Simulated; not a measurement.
# CdAg: stress in a strained cell

CdAg is deformed so: equal xy, yz and zx engineering shear strains of +1 %. What stress and forces result, by LAPW, PAW and all-electron datasets made for the crystal?

Method: DFT PBEsol, scalar-relativistic.

### 1 The system as given

Symmetry: Pm-3m, No. 221, cubic system. The conventional cell has a = 3.330 Å, b = 3.330 Å, c = 3.330 Å, α = 90.00°, β = 90.00°, γ = 90.00°. Cd (site symmetry m-3m) is surrounded by 8 Ag at 2.88 Å. Around Ag (site symmetry m-3m) lie 8 Cd at 2.88 Å.

Structure file:

```cif
data_structure
_symmetry_space_group_name_H-M 'Pm-3m'
_symmetry_Int_Tables_number 221
_cell_length_a 3.3300
_cell_length_b 3.3300
_cell_length_c 3.3300
_cell_angle_alpha 90.000
_cell_angle_beta 90.000
_cell_angle_gamma 90.000
_cell_volume 36.93
loop_
_atom_site_label
_atom_site_type_symbol
_atom_site_symmetry_multiplicity
_atom_site_Wyckoff_symbol
_atom_site_fract_x
_atom_site_fract_y
_atom_site_fract_z
_atom_site_occupancy
Cd1 Cd 1 b 0.50000 0.50000 0.50000 1
Ag1 Ag 1 a 0.00000 0.00000 0.00000 1
```

The file gives the conventional cell by its symmetry; the runs use the cell typed in the input.

Atoms are numbered in the order of the input: Cd1, Ag2.

### 2 The deformed structure

Space group Pm-3m before, R-3m after.

### 3 Full-potential LAPW

Input file input.yaml:

```yaml
crystal:
  lattice:
    - [3.33, 0.01665, 0.01665]
    - [0.01665, 3.33, 0.01665]
    - [0.01665, 0.01665, 3.33]
  atoms:
    - { symbol: Cd, position: [0.5, 0.5, 0.5] }
    - { symbol: Ag, position: [0.0, 0.0, 0.0] }
kpoints:
  mp_grid: { grid: [12, 12, 12] }
  band_path:
    path:
      - [0.0, 0.0, 0.0]
      - [0.5, 0.5, 0.5]
      - [0.5098274679, 0.4901725321, 0.5]
      - [0.5, -0.4901725321, 0.4901725321]
      - [0.5, 0.0, 0.0]
      - [0.0, 0.0, 0.0]
      - [0.4950862661, -0.4950862661, 0.0]
      - [0.5049137339, 0.0, 0.4950862661]
      - [0.5, 0.0, 0.5]
    npoints: 5
scf:
  occupations: { method: fermi_dirac, width: 0.05 }
hamiltonian:
  xc: pbesol
  pseudopotentials: { kind: all_electron, lapw: { basis_error: 0.00025 } }
output:
  forces: true
  stress: true
  eigenvalues: true
```

Run with:

```sh
> dft run input.yaml --threads 1 --pin off --max-ram 3072MiB --backend cpu --events-out ev --progress --plain --runs-dir out
```

The log of the run (excerpt; [...] marks lines left out):

```text
LAPW: plane waves up to 8.576 Å⁻¹, error target 2.5e-4 eV per atom; small_component_spin mean_spin; Ag in spheres of 1.436 Å, 29 of its electrons in bands, Dirac shells []; Cd in spheres of 1.438 Å, 20 of its electrons in bands, Dirac shells []
[...]
Pseudopotentials: kind: all_electron
Pseudopotential: Cd, LAPW, valence charge 20, Koelling and Harmon's equation, gaussian nucleus
Pseudopotential: Ag, LAPW, valence charge 29, Koelling and Harmon's equation, gaussian nucleus
Functional definition: PBEsol
[...]
Crystal: 2 atoms, lattice volume = 36.923 Å³
Basis set: ecut = 280.24464490217485 eV, 389 PW (Γ), exchange–correlation at level 2
Bands: 30, of which v1, the nominal top of the filled ones, is band 25 counted from 1 (24 counted from 0)
Symmetry: 12 space group operations
Space group: R-3m (ITA 166), of the structure as read, at distance tolerance 3.3e-5 Å
k-points: 189 of 1728
[...]
SCF iter   1: F=—  HF=-296753.611679 eV  |F-HF|=—  |Δ(HF+E_count)|=         —  Δρ=2.09e-2  dr2=1.14e-1  ethr=2.31e-4  ⟨swp⟩=3.0  Hψ=36094  notcnv=0
[...]
SCF iter  10: F=-296753.230604 eV  HF=-296753.230604 eV  |F-HF|=5.80e-8  |Δ(HF+E_count)|=   2.71e-8  Δρ=8.39e-6  dr2=3.41e-8  ethr=4.94e-10  ⟨swp⟩=2.0  Hψ=16144  notcnv=0
[...]
NSCF: frozen V_eff on 41 k-points
SCF converged after 10 iterations
Free energy (F): -296753.230604 eV
[...]
E sigma→0 (E₀):  -296753.228346 eV
Entropy (-TS):   -0.004516 eV (-2.258 meV/atom)
Fermi energy:    17.948195 eV
[...]
--- Forces (eV/Å), atoms counted from 1 ---
  atom   1  Cd    -0.00000000     0.00000000    -0.00000000
  atom   2  Ag     0.00000000     0.00000000     0.00000000
[...]
--- Stress (GPa, compression-positive) ---
       -1.659774      -0.518821      -0.518821
       -0.518821      -1.659774      -0.518821
       -0.518821      -0.518821      -1.659774
  P = ⅓ Tr σ = -1.6598 GPa (-16.598 kbar)
--- Band table (eV; the first three rows and the last of 189) ---
[...]
```

Run time: 86 s. Hardware: 1 thread of Arm Neoverse V1, shared host; peak memory 0.88 GiB.

In short: pressure -1.66 GPa; no gap.

### 4 PAW with frozen cores

Input file input.yaml:

```yaml
crystal:
  lattice:
    - [3.33, 0.01665, 0.01665]
    - [0.01665, 3.33, 0.01665]
    - [0.01665, 0.01665, 3.33]
  atoms:
    - { symbol: Cd, position: [0.5, 0.5, 0.5] }
    - { symbol: Ag, position: [0.0, 0.0, 0.0] }
kpoints:
  mp_grid: { grid: [12, 12, 12] }
scf:
  occupations: { method: fermi_dirac, width: 0.05 }
hamiltonian:
  xc: pbesol
  pseudopotentials: { kind: paw }
output:
  forces: true
  stress: true
  eigenvalues: true
  efg: { contact_densities: true }
  write_density: true
  write_potential: true
  elf: true
  volumetric_format: npy
```

Run with:

```sh
> dft run input.yaml --threads 1 --pin off --max-ram 3072MiB --backend cpu --events-out ev --progress --plain --runs-dir out
```

The log of the run:

```text
Ag, Cd: output.efg is read without spin–orbit coupling, which moves field gradients at and beside such atoms by some per cent and up to a factor of two; PAW files take it under magnetization.noncollinear and magnetization.spin_orbit
Engine: dft
Pseudopotentials: kind: paw
Pseudopotential: Cd, paw, valence charge 20, recommended cutoff 420 eV (normal)
Pseudopotential: Ag, paw, valence charge 19, recommended cutoff 420 eV (normal)
[... 1 set-up line as earlier in the session ...]
  exchange = pbesol_x
  correlation = pbesol_c
Crystal: 2 atoms, lattice volume = 36.923 Å³
Basis set: ecut = 420 eV, 739 PW (Γ), exchange–correlation on 48×48×48 points (8 copies of the dense FFT grid, shifted against one another)
Bands: 24, of which v1, the nominal top of the filled ones, is band 20 counted from 1 (19 counted from 0)
[... 2 set-up lines as earlier in the session ...]
k-points: 189 of 1728
Non-local potential: Cd, projectors of the file, l = 0: 3, l = 1: 2, l = 2: 2, l = 3: 1
Non-local potential: Ag, projectors of the file, l = 0: 3, l = 1: 2, l = 2: 2, l = 3: 1
PAW form: soft (Blöchl's): semilocal exchange-correlation on the pseudo side does not see the compensation charge
PAW frozen core: Cd, regenerated for the run's functional, and the local potential with it (the file was generated under x = pbe(κ = 0.804, μ = 0.2195149727645171), c = pbe(β = 0.06672455060314922))
PAW frozen core: Ag, regenerated for the run's functional, and the local potential with it (the file was generated under x = pbe(κ = 0.804, μ = 0.2195149727645171), c = pbe(β = 0.06672455060314922))
PAW one-centre angular grid: Cd, 590 points (default); XC on 64 Gauss nodes
PAW one-centre angular grid: Ag, 590 points (default); XC on 64 Gauss nodes
Initial density: superposition of atomic densities (neutral atoms: chi_scale 0, normalization atom), corrected by the library's trained network
Initial wavefunctions: pseudopotential atomic-orbital guess
Functional: x = pbesol(κ = 0.804, μ = 0.12345679012345678), c = pbesol(β = 0.046)
SCF iter   1: F=—  HF=-15706.466318 eV  |F-HF|=—  |Δ(HF+E_count)|=         —  Δρ=7.06e-3  dr2=1.45e-2  ethr=1.77e-3  ⟨swp⟩=5.9  Hψ=17662  notcnv=0
preconditioner: auto → Kerker (q_TF=auto, 2.753 Å⁻¹)  [metal: Δε(μ)=0.006 eV  Ē_g=12.833 eV  σ=0.050 eV  W_gap=0.03  n_scr=18 (ndim 8)  ℏωp=29.3 eV  f_vac=0.000  D(μ)=0.57/eV (n_scr^D=0)]
SCF iter   2: F=—  HF=-15706.462609 eV  |F-HF|=—  |Δ(HF+E_count)|=   3.71e-3  Δρ=2.03e-3  dr2=1.03e-3  ethr=3.72e-5  ⟨swp⟩=2.9  Hψ=9552  notcnv=0  defer=39
SCF iter   3: F=—  HF=-15706.462352 eV  |F-HF|=—  |Δ(HF+E_count)|=   2.57e-4  Δρ=7.30e-4  dr2=7.95e-5  ethr=2.65e-6  ⟨swp⟩=2.2  Hψ=6076  notcnv=0  defer=39
SCF iter   4: F=—  HF=-15706.462363 eV  |F-HF|=—  |Δ(HF+E_count)|=   1.07e-5  Δρ=1.14e-4  dr2=4.25e-6  ethr=2.04e-7  ⟨swp⟩=2.8  Hψ=8015  notcnv=0  defer=39
SCF iter   5: F=—  HF=-15706.462363 eV  |F-HF|=—  |Δ(HF+E_count)|=   4.42e-7  Δρ=3.76e-5  dr2=3.85e-7  ethr=1.09e-8  ⟨swp⟩=2.7  Hψ=7507  notcnv=0  defer=39
SCF iter   6: F=-15706.462363 eV  HF=-15706.462363 eV  |F-HF|=1.90e-8  |Δ(HF+E_count)|=   5.07e-8  Δρ=1.01e-5  dr2=3.64e-8  ethr=2.56e-10  ⟨swp⟩=8.0  Hψ=23983  notcnv=0
SCF 1 converged in 6 iterations: F = -15706.462363 eV  dr2 = 3.64e-8
SCF converged after 6 iterations
Free energy (F): -15706.462363 eV
Harris-Foulkes:  -15706.462363 eV  (|F-HF|=1.90e-8)
Internal energy: -15706.457848 eV  (E = F + TS)
E sigma→0 (E₀):  -15706.460105 eV
Entropy (-TS):   -0.004515 eV (-2.257 meV/atom)
Fermi energy:    16.619957 eV
--- Per-component energies (eV) ---
  E_band       = -607.130427
  E_kinetic    = 1031.888796
  E_local      = -4975.719451  (includes V_loc(G=0)·N_el)
  E_nonlocal   = 117.641401
  E_hartree    = 2311.855994
  E_xc         = -359.804412
  E_vxc        = -456.304370  (∫ρ·V_xc dr)
  E_paw        = -7846.881641  (= ΣΔE_a)
  E_vpaw       = -948.360339  (= ΣTr[D̂ρ^β])
  E_aug_tail   = 0.000301  (compensation charges beyond the density's cutoff)
  E_ewald      = -5986.103536
  E_core_change = 0.664699  (= ΣΔE_core)
  E_smearing   = -0.004515  (= −TS)
  E_closure    = -0.000000  (closes the sum)
  Σ components = -15706.462363   (vs F -15706.462363, Δ=0.00e0)
--- Forces (eV/Å), atoms counted from 1 ---
  atom   1  Cd     0.00000000    -0.00000000    -0.00000000
  atom   2  Ag    -0.00000000     0.00000000     0.00000000
  max |Σ_I F_I| component: 2.51e-29 eV/Å
--- Stress (GPa, compression-positive) ---
       -1.641282      -0.519231      -0.519231
       -0.519231      -1.641282      -0.519231
       -0.519231      -0.519231      -1.641282
  P = ⅓ Tr σ = -1.6413 GPa (-16.413 kbar)
--- PAW observables at the nuclei: V_zz in 10²¹ V/m², potentials from the cell's mean, atoms counted from 1 ---
  atom   1  Cd V_zz =    +0.544034   η = 0.0000   by run symmetry: allowed
            electrostatic potential = -7712.645418 V   contact ρ = 1034401.481613 e/Å³
  atom   2  Ag V_zz =    +0.234143   η = 0.0000   by run symmetry: allowed
            electrostatic potential = -7481.705372 V   contact ρ = 947000.599467 e/Å³
--- Band table (eV; the first three rows and the last of 189) ---
  k-point 0: bands = ["-86.0986", "-75.7268", "-47.1770", "-47.1770", "-47.1743", "-39.2215", "-39.2215", "-39.2138", "7.2740", "7.2740", "7.8061", "7.9752", "7.9752", "8.0163", "11.4807", "11.4807", "12.3613", "12.3773", "12.3773", "21.5924", "21.5924", "21.6585", "26.2361", "27.4380"]
  k-point 1: bands = ["-86.0986", "-75.7268", "-47.1774", "-47.1770", "-47.1744", "-39.2222", "-39.2214", "-39.2141", "7.2888", "7.3105", "7.9134", "7.9669", "7.9767", "8.0148", "11.4650", "11.5044", "12.3156", "12.3242", "12.3612", "20.7674", "21.7857", "21.8276", "26.5592", "27.4578"]
  k-point 2: bands = ["-86.0985", "-75.7266", "-47.1786", "-47.1769", "-47.1745", "-39.2243", "-39.2213", "-39.2146", "7.3300", "7.4052", "7.9444", "7.9628", "8.0239", "8.2434", "11.4213", "11.5709", "12.1847", "12.1851", "12.3286", "19.1116", "22.3441", "22.3760", "26.7366", "27.5187"]
  k-point 188: bands = ["-86.0977", "-75.7250", "-47.1837", "-47.1837", "-47.1812", "-39.2341", "-39.2341", "-39.2268", "7.5022", "7.5022", "7.5054", "8.3984", "8.3984", "10.8866", "10.8871", "10.8871", "12.6452", "12.6452", "18.9968", "20.6778", "20.7114", "20.8448", "20.8448", "20.9902"]
```

It took 12 s on 1 thread of Arm Neoverse V1, shared host; peak memory 0.45 GiB.

Read from it: pressure -1.64 GPa; no gap; Vzz Cd1 0.54 (η = 0.00), Ag2 0.23 (η = 0.00) (10²¹ V/m²).

The fields are shown in the conventional cell of this run's space group, carried over from its grid by interpolation.

Density in a lattice plane of the grid's cell (edges 4.69 and 5.83 Å, at 0.000 of the third edge), which holds Cd and Ag.

Ten even steps from '0' (0.12 e/Å³) to '9' (23.53 e/Å³):
```
65210000000000000125
22100000000000000012
00000000000000000000
00000000000000000000
00000000000000000000
00000000000000000000
00000000000000000000
22100000000000000012
76310000000000000136
98410000000000000148
76310000000000000136
22100000000000000012
00000000000000000000
00000000000000000000
00000000000000000000
00000000000000000000
00000000000000000000
22100000000000000012
65210000000000000125
87410000000000000147
```
Columns run along the first of these edges and rows up along the second, over one cell in 20 and 20 even steps from the bottom left corner. Atoms in the plane (fractional): Cd at (1.00, 0.50), Ag at (0.00, 0.00).

ELF in the same plane.

Ten even steps from '0' (0.17) to '9' (0.88):
```
87531000000000001357
55320000000000000235
22100000000000000012
00000000000000000000
00000000000000000000
00000000000000000000
21100000000000000011
44310000000000000134
87531000000000001357
99631000000000001369
87531000000000001357
44310000000000000134
21100000000000000011
00000000000000000000
00000000000000000000
00000000000000000000
22100000000000000012
55320000000000000235
87531000000000001357
98641000000000001468
```
Columns run along the first of these edges and rows up along the second, over one cell in 20 and 20 even steps from the bottom left corner. Atoms in the plane (fractional): Cd at (1.00, 0.50), Ag at (0.00, 0.00).

Both are smooth fields of the valence electrons: close to the nuclei they are not physical.

### 5 All-electron PAW on datasets made for the crystal

input.yaml: that of step 4 with these lines changed.

```diff
@@ -14,3 +14,3 @@
   xc: pbesol
-  pseudopotentials: { kind: paw }
+  pseudopotentials: { kind: all_electron, datasets: crystal }
 output:
@@ -20,5 +20 @@
   efg: { contact_densities: true }
-  write_density: true
-  write_potential: true
-  elf: true
-  volumetric_format: npy
```

Run with:

```sh
> dft run input.yaml --threads 1 --pin off --max-ram 3072MiB --backend cpu --events-out ev --progress --plain --runs-dir out
```

The log of the run (excerpt; [...] marks lines left out):

```text
[...]
Ag, Cd: output.efg is read without spin–orbit coupling, which moves field gradients at and beside such atoms by some per cent and up to a factor of two; PAW files take it under magnetization.noncollinear and magnetization.spin_orbit
[...]
[... 1 set-up line as earlier in the session ...]
Pseudopotential: Cd, paw, valence charge 20, recommended cutoff 260 eV (normal), Koelling and Harmon's equation, gaussian nucleus
Pseudopotential: Ag, paw, valence charge 19, recommended cutoff 260 eV (normal), Koelling and Harmon's equation, gaussian nucleus
[... 1 set-up line as earlier in the session ...]
[...]
Crystal: 2 atoms, lattice volume = 36.923 Å³
Basis set: ecut = 260 eV, 353 PW (Γ), exchange–correlation on 36×36×36 points (8 copies of the dense FFT grid, shifted against one another)
Bands: 16, of which v1, the nominal top of the filled ones, is band 12 counted from 1 (11 counted from 0)
[...]
  atom   1  Cd    -0.00000000    -0.00000000     0.00000000
  atom   2  Ag     0.00000000    -0.00000000    -0.00000000
[...]
--- Stress (GPa, compression-positive) ---
       -1.659133      -0.518936      -0.518936
       -0.518936      -1.659133      -0.518936
       -0.518936      -0.518936      -1.659133
  P = ⅓ Tr σ = -1.6591 GPa (-16.591 kbar)
  It holds what live shells' own plane waves past their cutoff add
--- PAW observables at the nuclei: V_zz in 10²¹ V/m², potentials from the cell's mean, atoms counted from 1 ---
  atom   1  Cd V_zz =    +0.560444   η = 0.0000   by run symmetry: allowed
            electrostatic potential = -7710.705209 V   contact ρ = 1034372.246715 e/Å³
  atom   2  Ag V_zz =    +0.238096   η = 0.0000   by run symmetry: allowed
            electrostatic potential = -7479.810492 V   contact ρ = 946994.630028 e/Å³
--- Band table (eV; the first three rows and the last of 189) ---
  k-point 0: bands = ["8.6016", "8.6016", "9.1355", "9.3030", "9.3030", "9.3439", "12.8083", "12.8083", "13.6892", "13.7055", "13.7055", "22.9179", "22.9179", "22.9839"]
[...]
```

Wall time 22 s (1 thread of Arm Neoverse V1, shared host); peak memory 0.66 GiB.

Result: pressure -1.66 GPa; no gap; Vzz Cd1 0.56 (η = 0.00), Ag2 0.24 (η = 0.00) (10²¹ V/m²).

### 6 Stress and forces compared

Stress (GPa, compression positive):

| method | xx | yy | zz | yz | xz | xy |
| --- | --- | --- | --- | --- | --- | --- |
| LAPW | -1.66 | -1.66 | -1.66 | -0.52 | -0.52 | -0.52 |
| PAW | -1.64 | -1.64 | -1.64 | -0.52 | -0.52 | -0.52 |
| crystal datasets | -1.66 | -1.66 | -1.66 | -0.52 | -0.52 | -0.52 |

```
          method  pressure (GPa)  Vzz Cd1 (10²¹ V/m²)  Vzz Ag2 (10²¹ V/m²)  SCF cycles, all passes
            LAPW           -1.66                    –                    –                      10
             PAW           -1.64                 0.54                 0.23                       6
crystal datasets           -1.66                 0.56                 0.24                       8
```

### 7 Results

| quantity | value |
| --- | --- |
| pressure | LAPW -1.66, PAW -1.64, crystal datasets -1.66 GPa |
| largest shear or deviatoric stress (LAPW) | 0.52 GPa |

In words: The largest part of the stress beyond the pressure is 0.52 GPa in size; the atoms are carried along and not relaxed. No run of the undeformed cell stands beside it, so the pressure holds what the given cell had before the change. PAW: stress within 0.02 GPa of LAPW. Crystal datasets: stress within 0.01 GPa of LAPW.
